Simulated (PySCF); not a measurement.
# H2: levels of theory, part 2 of 2

The task, for H2: compare levels of theory; the runs are relaxation and vibrations and intensities.

PySCF 2.14.0; relaxation, HF, aug-cc-pvtz, and further levels as typed in the inputs. The steps go on from the part before.

**4. Relaxation: relaxation, pbe, aug-cc-pvtz**

Input file run.py:

```python
from pyscf import gto, dft
from pyscf.geomopt.geometric_solver import optimize
mol = gto.M(atom="mol.xyz", basis="aug-cc-pvtz", verbose=4)
mf = dft.RKS(mol, xc="pbe").density_fit().run(conv_tol=1e-9)
m = optimize(mf, maxsteps=60)
print("optimised structure (A):")
for k in range(m.natm): print(m.atom_symbol(k), *(f"{x:.8f}" for x in m.atom_coords(unit="A")[k]))
```

On the command line:

```console
python run.py
```

Log:

```text
[INPUT] num. atoms = 2
[INPUT] num. electrons = 2
[INPUT] charge = 0
[INPUT] spin (= nelec alpha-beta = 2S) = 0
[INPUT] symmetry False subgroup None
[INPUT] Mole.unit = angstrom
[INPUT] Symbol           X                Y                Z      unit          X                Y                Z       unit  Magmom
[INPUT]  1 H      0.000000000000   0.000000000000   0.000000000000 AA    0.000000000000   0.000000000000   0.000000000000 Bohr   0.0
[INPUT]  2 H      0.000000000000   0.000000000000   0.740000000000 AA    0.000000000000   0.000000000000   1.398397332178 Bohr   0.0

nuclear repulsion = 0.715104339081081
number of shells = 18
number of NR pGTOs = 50
number of NR cGTOs = 46
basis = aug-cc-pvtz
ecp = {}

******** <class 'pyscf.df.df_jk.DFRKS'> ********
method = DFRKS
initial guess = minao
damping factor = 0
level_shift factor = 0
DIIS = <class 'pyscf.scf.diis.CDIIS'>
diis_start_cycle = 1
diis_space = 8
diis_damp = 0
SCF conv_tol = 1e-09
SCF conv_tol_grad = None
SCF max_cycles = 50
direct_scf = False
XC library pyscf.dft.libxc version 7.0.0
    S. Lehtola, C. Steigemann, M. J.T. Oliveira, and M. A.L. Marques.,  SoftwareX 7, 1–5 (2018)
XC functionals = pbe
    J. P. Perdew, K. Burke, and M. Ernzerhof.,  Phys. Rev. Lett. 77, 3865 (1996)
    J. P. Perdew, K. Burke, and M. Ernzerhof.,  Phys. Rev. Lett. 78, 1396 (1997)
    J. P. Perdew, K. Burke, and M. Ernzerhof.,  Phys. Rev. Lett. 77, 3865 (1996)
    J. P. Perdew, K. Burke, and M. Ernzerhof.,  Phys. Rev. Lett. 78, 1396 (1997)
radial grids:
    Treutler-Ahlrichs [JCP 102, 346 (1995); DOI:10.1063/1.469408] (M4) radial grids

becke partition: Becke, JCP 88, 2547 (1988); DOI:10.1063/1.454033
pruning grids: <function nwchem_prune at 0x7fb94258d120>
grids dens level: 3
symmetrized grids: False
atomic radii adjust function: <function treutler_atomic_radii_adjust at 0x7fb94258dda0>
small_rho_cutoff = 0
Set gradient conv threshold to 3.16228e-05
Initial guess from minao.
tot grids = 19616
init E= -0.962333343705252
  HOMO = -0.427247350392841  LUMO = -0.000711811955629582  gap/eV = 11.60662
cycle= 1 E= -1.16463508850934  delta_E= -0.202  |g|= 0.059  |ddm|= 0.666
  HOMO = -0.365156352825067  LUMO = 0.0146264278749576  gap/eV = 10.33442
cycle= 2 E= -1.16590390803724  delta_E= -0.00127  |g|= 0.0208  |ddm|= 0.0596
  HOMO = -0.381617868968267  LUMO = 0.0103269897273374  gap/eV = 10.66536
cycle= 3 E= -1.16608810839888  delta_E= -0.000184  |g|= 0.000141  |ddm|= 0.0156
  HOMO = -0.381477669288148  LUMO = 0.0103648447572476  gap/eV = 10.66258
cycle= 4 E= -1.16608811685723  delta_E= -8.46e-09  |g|= 5.49e-06  |ddm|= 0.000155
  HOMO = -0.381483560845256  LUMO = 0.0103612515919467  gap/eV = 10.66264
cycle= 5 E= -1.16608811686998  delta_E= -1.27e-11  |g|= 1.28e-07  |ddm|= 4.1e-06
  HOMO = -0.381483409271689  LUMO = 0.0103613235471959  gap/eV = 10.66264
Extra cycle  E= -1.16608811686999  delta_E= -7.55e-15  |g|= 4.24e-08  |ddm|= 1.19e-07
converged SCF energy = -1.16608811686999
Create scanner for <class 'pyscf.df.grad.rks.Gradients'>
Create scanner for <class 'pyscf.df.df_jk.DFRKS'>

Geometry optimization cycle 1
Cartesian coordinates (Angstrom)
 Atom        New coordinates             dX        dY        dZ
   H   0.000000   0.000000   0.000000    0.000000  0.000000  0.000000
   H   0.000000   0.000000   0.740000    0.000000  0.000000  0.000000

WARN: Mole.unit (angstrom) is changed to Bohr

New geometry
   1 H      0.000000000000   0.000000000000   0.000000000000 AA    0.000000000000   0.000000000000   0.000000000000 Bohr
   2 H      0.000000000000   0.000000000000   0.740000000000 AA    0.000000000000   0.000000000000   1.398397332178 Bohr

******** <class 'pyscf.scf.hf.DFRKS_Scanner'> ********
method = DFRKS_Scanner
initial guess = minao
damping factor = 0
level_shift factor = 0
DIIS = <class 'pyscf.scf.diis.CDIIS'>
diis_start_cycle = 1
diis_space = 8
diis_damp = 0
SCF conv_tol = 1e-09
SCF conv_tol_grad = None
SCF max_cycles = 50
direct_scf = False
XC library pyscf.dft.libxc version 7.0.0
    S. Lehtola, C. Steigemann, M. J.T. Oliveira, and M. A.L. Marques.,  SoftwareX 7, 1–5 (2018)
XC functionals = pbe
    J. P. Perdew, K. Burke, and M. Ernzerhof.,  Phys. Rev. Lett. 77, 3865 (1996)
    J. P. Perdew, K. Burke, and M. Ernzerhof.,  Phys. Rev. Lett. 78, 1396 (1997)
    J. P. Perdew, K. Burke, and M. Ernzerhof.,  Phys. Rev. Lett. 77, 3865 (1996)
    J. P. Perdew, K. Burke, and M. Ernzerhof.,  Phys. Rev. Lett. 78, 1396 (1997)
radial grids:
    Treutler-Ahlrichs [JCP 102, 346 (1995); DOI:10.1063/1.469408] (M4) radial grids

becke partition: Becke, JCP 88, 2547 (1988); DOI:10.1063/1.454033
pruning grids: <function nwchem_prune at 0x7fb94258d120>
grids dens level: 3
symmetrized grids: False
atomic radii adjust function: <function treutler_atomic_radii_adjust at 0x7fb94258dda0>
small_rho_cutoff = 0
Set gradient conv threshold to 3.16228e-05
tot grids = 19616
init E= -1.16608811686999
  HOMO = -0.381483454890048  LUMO = 0.0103613122483911  gap/eV = 10.66264
cycle= 1 E= -1.16608811686999  delta_E= 2e-15  |g|= 1.51e-08  |ddm|= 4.26e-08
  HOMO = -0.381483438599895  LUMO = 0.0103613166022518  gap/eV = 10.66264
Extra cycle  E= -1.16608811686999  delta_E= -4.44e-16  |g|= 5.34e-09  |ddm|= 1.52e-08
converged SCF energy = -1.16608811686999

******** <class 'pyscf.grad.rhf.Gradients_Scanner'> for <class 'pyscf.scf.hf.DFRKS_Scanner'> ********
unit = Eh/Bohr
grid_response = False
--------------- DFRKS_Scanner gradients ---------------
         x                y                z
0 H    -0.0000000000     0.0000000000     0.0075618467
1 H     0.0000000000    -0.0000000000    -0.0075618467
----------------------------------------------
cycle 1: E = -1.16608811687  dE = -1.16609  norm(grad) = 0.0106941

Geometry optimization cycle 2
Cartesian coordinates (Angstrom)
 Atom        New coordinates             dX        dY        dZ
   H   0.000000  -0.000000  -0.005112    0.000000 -0.000000 -0.005112
   H  -0.000000   0.000000   0.745112   -0.000000  0.000000  0.005112
New geometry
   1 H      0.000000000000  -0.000000000000  -0.005111926545 AA    0.000000000000  -0.000000000000  -0.009660141138 Bohr
   2 H     -0.000000000000   0.000000000000   0.745111926545 AA   -0.000000000000   0.000000000000   1.408057473317 Bohr

******** <class 'pyscf.scf.hf.DFRKS_Scanner'> ********
method = DFRKS_Scanner
initial guess = minao
damping factor = 0
level_shift factor = 0
DIIS = <class 'pyscf.scf.diis.CDIIS'>
diis_start_cycle = 1
diis_space = 8
diis_damp = 0
SCF conv_tol = 1e-09
SCF conv_tol_grad = None
SCF max_cycles = 50
direct_scf = False
XC library pyscf.dft.libxc version 7.0.0
    S. Lehtola, C. Steigemann, M. J.T. Oliveira, and M. A.L. Marques.,  SoftwareX 7, 1–5 (2018)
XC functionals = pbe
    J. P. Perdew, K. Burke, and M. Ernzerhof.,  Phys. Rev. Lett. 77, 3865 (1996)
    J. P. Perdew, K. Burke, and M. Ernzerhof.,  Phys. Rev. Lett. 78, 1396 (1997)
    J. P. Perdew, K. Burke, and M. Ernzerhof.,  Phys. Rev. Lett. 77, 3865 (1996)
    J. P. Perdew, K. Burke, and M. Ernzerhof.,  Phys. Rev. Lett. 78, 1396 (1997)
radial grids:
    Treutler-Ahlrichs [JCP 102, 346 (1995); DOI:10.1063/1.469408] (M4) radial grids

becke partition: Becke, JCP 88, 2547 (1988); DOI:10.1063/1.454033
pruning grids: <function nwchem_prune at 0x7fb94258d120>
grids dens level: 3
symmetrized grids: False
atomic radii adjust function: <function treutler_atomic_radii_adjust at 0x7fb94258dda0>
small_rho_cutoff = 0
Set gradient conv threshold to 3.16228e-05
tot grids = 19616
init E= -1.16337654790969
  HOMO = -0.382578605972551  LUMO = 0.00779753530565852  gap/eV = 10.62268
cycle= 1 E= -1.16616372504345  delta_E= -0.00279  |g|= 0.00141  |ddm|= 0.0033
  HOMO = -0.37924119494636  LUMO = 0.00942263483676287  gap/eV = 10.57608
cycle= 2 E= -1.16616460712307  delta_E= -8.82e-07  |g|= 0.000536  |ddm|= 0.00161
  HOMO = -0.379668653248669  LUMO = 0.00928996005111254  gap/eV = 10.58410
cycle= 3 E= -1.16616472848683  delta_E= -1.21e-07  |g|= 8.96e-06  |ddm|= 0.000395
  HOMO = -0.379677623590675  LUMO = 0.00928093879901809  gap/eV = 10.58410
cycle= 4 E= -1.16616472851477  delta_E= -2.79e-11  |g|= 9.13e-08  |ddm|= 6.02e-06
  HOMO = -0.379677703573422  LUMO = 0.00928085718968413  gap/eV = 10.58410
Extra cycle  E= -1.16616472851477  delta_E= -1.78e-15  |g|= 2.3e-08  |ddm|= 7.64e-08
converged SCF energy = -1.16616472851477

******** <class 'pyscf.grad.rhf.Gradients_Scanner'> for <class 'pyscf.scf.hf.DFRKS_Scanner'> ********
unit = Eh/Bohr
grid_response = False
--------------- DFRKS_Scanner gradients ---------------
         x                y                z
0 H     0.0000000000    -0.0000000000     0.0004462141
1 H     0.0000000000     0.0000000000    -0.0004462141
----------------------------------------------
cycle 2: E = -1.16616472851  dE = -7.66116e-05  norm(grad) = 0.000631042

Geometry optimization cycle 3
Cartesian coordinates (Angstrom)
 Atom        New coordinates             dX        dY        dZ
   H   0.000000   0.000000  -0.005432    0.000000  0.000000 -0.000321
   H  -0.000000  -0.000000   0.745432   -0.000000 -0.000000  0.000321
New geometry
   1 H      0.000000000000   0.000000000000  -0.005432490283 AA    0.000000000000   0.000000000000  -0.010265918809 Bohr
   2 H     -0.000000000000  -0.000000000000   0.745432490283 AA   -0.000000000000  -0.000000000000   1.408663250988 Bohr

******** <class 'pyscf.scf.hf.DFRKS_Scanner'> ********
method = DFRKS_Scanner
initial guess = minao
damping factor = 0
level_shift factor = 0
DIIS = <class 'pyscf.scf.diis.CDIIS'>
diis_start_cycle = 1
diis_space = 8
diis_damp = 0
SCF conv_tol = 1e-09
SCF conv_tol_grad = None
SCF max_cycles = 50
direct_scf = False
XC library pyscf.dft.libxc version 7.0.0
    S. Lehtola, C. Steigemann, M. J.T. Oliveira, and M. A.L. Marques.,  SoftwareX 7, 1–5 (2018)
XC functionals = pbe
    J. P. Perdew, K. Burke, and M. Ernzerhof.,  Phys. Rev. Lett. 77, 3865 (1996)
    J. P. Perdew, K. Burke, and M. Ernzerhof.,  Phys. Rev. Lett. 78, 1396 (1997)
    J. P. Perdew, K. Burke, and M. Ernzerhof.,  Phys. Rev. Lett. 77, 3865 (1996)
    J. P. Perdew, K. Burke, and M. Ernzerhof.,  Phys. Rev. Lett. 78, 1396 (1997)
radial grids:
    Treutler-Ahlrichs [JCP 102, 346 (1995); DOI:10.1063/1.469408] (M4) radial grids

becke partition: Becke, JCP 88, 2547 (1988); DOI:10.1063/1.454033
pruning grids: <function nwchem_prune at 0x7fb94258d120>
grids dens level: 3
symmetrized grids: False
atomic radii adjust function: <function treutler_atomic_radii_adjust at 0x7fb94258dda0>
small_rho_cutoff = 0
Set gradient conv threshold to 3.16228e-05
tot grids = 19616
init E= -1.16599178111022
  HOMO = -0.379746566815006  LUMO = 0.00911943974697649  gap/eV = 10.58158
cycle= 1 E= -1.16616500400285  delta_E= -0.000173  |g|= 8.81e-05  |ddm|= 0.000206
  HOMO = -0.379538075677365  LUMO = 0.00922087849147579  gap/eV = 10.57867
cycle= 2 E= -1.16616500744358  delta_E= -3.44e-09  |g|= 3.35e-05  |ddm|= 0.000101
  HOMO = -0.379564766841983  LUMO = 0.00921257555038457  gap/eV = 10.57917
cycle= 3 E= -1.16616500791654  delta_E= -4.73e-10  |g|= 5.7e-07  |ddm|= 2.47e-05
  HOMO = -0.379565480528435  LUMO = 0.00921197498047471  gap/eV = 10.57917
Extra cycle  E= -1.16616500791664  delta_E= -9.88e-14  |g|= 1.76e-07  |ddm|= 5.17e-07
converged SCF energy = -1.16616500791664

******** <class 'pyscf.grad.rhf.Gradients_Scanner'> for <class 'pyscf.scf.hf.DFRKS_Scanner'> ********
unit = Eh/Bohr
grid_response = False
--------------- DFRKS_Scanner gradients ---------------
         x                y                z
0 H    -0.0000000000    -0.0000000000     0.0000153086
1 H     0.0000000000     0.0000000000    -0.0000153086
----------------------------------------------
cycle 3: E = -1.16616500792  dE = -2.79402e-07  norm(grad) = 2.16496e-05
optimised structure (A):
H 0.00000000 0.00000000 -0.00543249
H -0.00000000 -0.00000000 0.74543249
```

Run time: 1.9 s. Hardware: 1 thread of Intel Xeon at 2.30GHz, shared host.

**5. Vibrations and intensities: vibrations and intensities, pbe, aug-cc-pvtz**

It takes the final geometry of step 4.

Input file run.py:

```python
from pyscf import gto, dft
from pyscf.hessian import thermo
import numpy as np
mol = gto.M(atom="mol.xyz", basis="aug-cc-pvtz", verbose=4)
mf = dft.RKS(mol, xc="pbe").density_fit().run(conv_tol=1e-9)
mol.verbose = 0; x = mol.atom_coords(); n = x.size; h = np.zeros((n, n + 3))
def point(d):  # for finite differences of the forces
    m = mol.set_geom_(x + d.reshape(-1, 3), unit="Bohr", inplace=False); s = dft.RKS(m, xc="pbe").density_fit()
    s.grids.level = 4
    s.run(mf.make_rdm1(), conv_tol=1e-10); g = s.nuc_grad_method(); g.grid_response = True
    return np.append(g.kernel(), s.dip_moment(unit="AU", verbose=0))
for k in range(n): d = np.zeros(n); d[k] = 0.01; h[k] = (point(d) - point(-d)) / 0.02
H = (h[:, :n] + h[:, :n].T) / 2
f = thermo.harmonic_analysis(mol, H.reshape(mol.natm, 3, mol.natm, 3).transpose(0, 2, 1, 3))
print("harmonic vibrations: frequency (1/cm), infrared intensity (km/mol)")
for w, q in zip(f["freq_wavenumber"], f["norm_mode"]): t = q.ravel() @ h[:, n:]; print(f"  {w.real - w.imag:9.2f} {974.88 * t @ t:9.2f}")
```

On the command line:

```console
python run.py
```

Log:

```text
[INPUT] num. atoms = 2
[INPUT] num. electrons = 2
[INPUT] charge = 0
[INPUT] spin (= nelec alpha-beta = 2S) = 0
[INPUT] symmetry False subgroup None
[INPUT] Mole.unit = angstrom
[INPUT] Symbol           X                Y                Z      unit          X                Y                Z       unit  Magmom
[INPUT]  1 H      0.000000000000   0.000000000000  -0.005432490000 AA    0.000000000000   0.000000000000  -0.010265918274 Bohr   0.0
[INPUT]  2 H      0.000000000000   0.000000000000   0.745432490000 AA    0.000000000000   0.000000000000   1.408663250453 Bohr   0.0

nuclear repulsion = 0.704756813828233
number of shells = 18
number of NR pGTOs = 50
number of NR cGTOs = 46
basis = aug-cc-pvtz
ecp = {}

******** <class 'pyscf.df.df_jk.DFRKS'> ********
method = DFRKS
initial guess = minao
damping factor = 0
level_shift factor = 0
DIIS = <class 'pyscf.scf.diis.CDIIS'>
diis_start_cycle = 1
diis_space = 8
diis_damp = 0
SCF conv_tol = 1e-09
SCF conv_tol_grad = None
SCF max_cycles = 50
direct_scf = False
XC library pyscf.dft.libxc version 7.0.0
    S. Lehtola, C. Steigemann, M. J.T. Oliveira, and M. A.L. Marques.,  SoftwareX 7, 1–5 (2018)
XC functionals = pbe
    J. P. Perdew, K. Burke, and M. Ernzerhof.,  Phys. Rev. Lett. 77, 3865 (1996)
    J. P. Perdew, K. Burke, and M. Ernzerhof.,  Phys. Rev. Lett. 78, 1396 (1997)
    J. P. Perdew, K. Burke, and M. Ernzerhof.,  Phys. Rev. Lett. 77, 3865 (1996)
    J. P. Perdew, K. Burke, and M. Ernzerhof.,  Phys. Rev. Lett. 78, 1396 (1997)
radial grids:
    Treutler-Ahlrichs [JCP 102, 346 (1995); DOI:10.1063/1.469408] (M4) radial grids

becke partition: Becke, JCP 88, 2547 (1988); DOI:10.1063/1.454033
pruning grids: <function nwchem_prune at 0x7fd006b7d1c0>
grids dens level: 3
symmetrized grids: False
atomic radii adjust function: <function treutler_atomic_radii_adjust at 0x7fd006b7de40>
small_rho_cutoff = 0
Set gradient conv threshold to 3.16228e-05
[... 1 set-up line as earlier in the session ...]
tot grids = 19616
init E= -0.962509498012223
  HOMO = -0.423415193360212  LUMO = -0.00168102835005979  gap/eV = 11.47597
cycle= 1 E= -1.16481148964418  delta_E= -0.202  |g|= 0.0568  |ddm|= 0.668
  HOMO = -0.363868022645637  LUMO = 0.013424396687101  gap/eV = 10.26665
cycle= 2 E= -1.16599478177933  delta_E= -0.00118  |g|= 0.0199  |ddm|= 0.058
  HOMO = -0.379698837260232  LUMO = 0.00917535415511328  gap/eV = 10.58181
cycle= 3 E= -1.16616499939807  delta_E= -0.00017  |g|= 0.000143  |ddm|= 0.0151
  HOMO = -0.379560046404991  LUMO = 0.00921524806890073  gap/eV = 10.57911
cycle= 4 E= -1.16616500790599  delta_E= -8.51e-09  |g|= 5e-06  |ddm|= 0.000152
  HOMO = -0.379565459705391  LUMO = 0.00921193554711092  gap/eV = 10.57917
cycle= 5 E= -1.16616500791663  delta_E= -1.06e-11  |g|= 1.25e-07  |ddm|= 3.79e-06
  HOMO = -0.379565308153954  LUMO = 0.00921201059790333  gap/eV = 10.57917
Extra cycle  E= -1.16616500791664  delta_E= -4.66e-15  |g|= 4.18e-08  |ddm|= 1.2e-07
converged SCF energy = -1.16616500791664
harmonic vibrations: frequency (1/cm), infrared intensity (km/mol)
    4314.38      0.00
```

It took 6.5 s on 1 thread of Intel Xeon at 2.30GHz, shared host.

Harmonic frequencies from the force constants, with isotope-averaged masses (PySCF's default) and rigid motions projected out (i: imaginary):

```tsv
mode	cm⁻¹	IR (km/mol)
1	4314	0.0
```

**6. Summary of results**

The summary covers parts 1 to 2.

```
                     quantity      value
harmonic frequencies (step 3)  4585 cm⁻¹
   zero-point energy (step 3)   0.284 eV
harmonic frequencies (step 5)  4314 cm⁻¹
   zero-point energy (step 5)   0.267 eV
```

In step 3 all modes are real: a minimum. In step 5 all modes are real: a minimum.
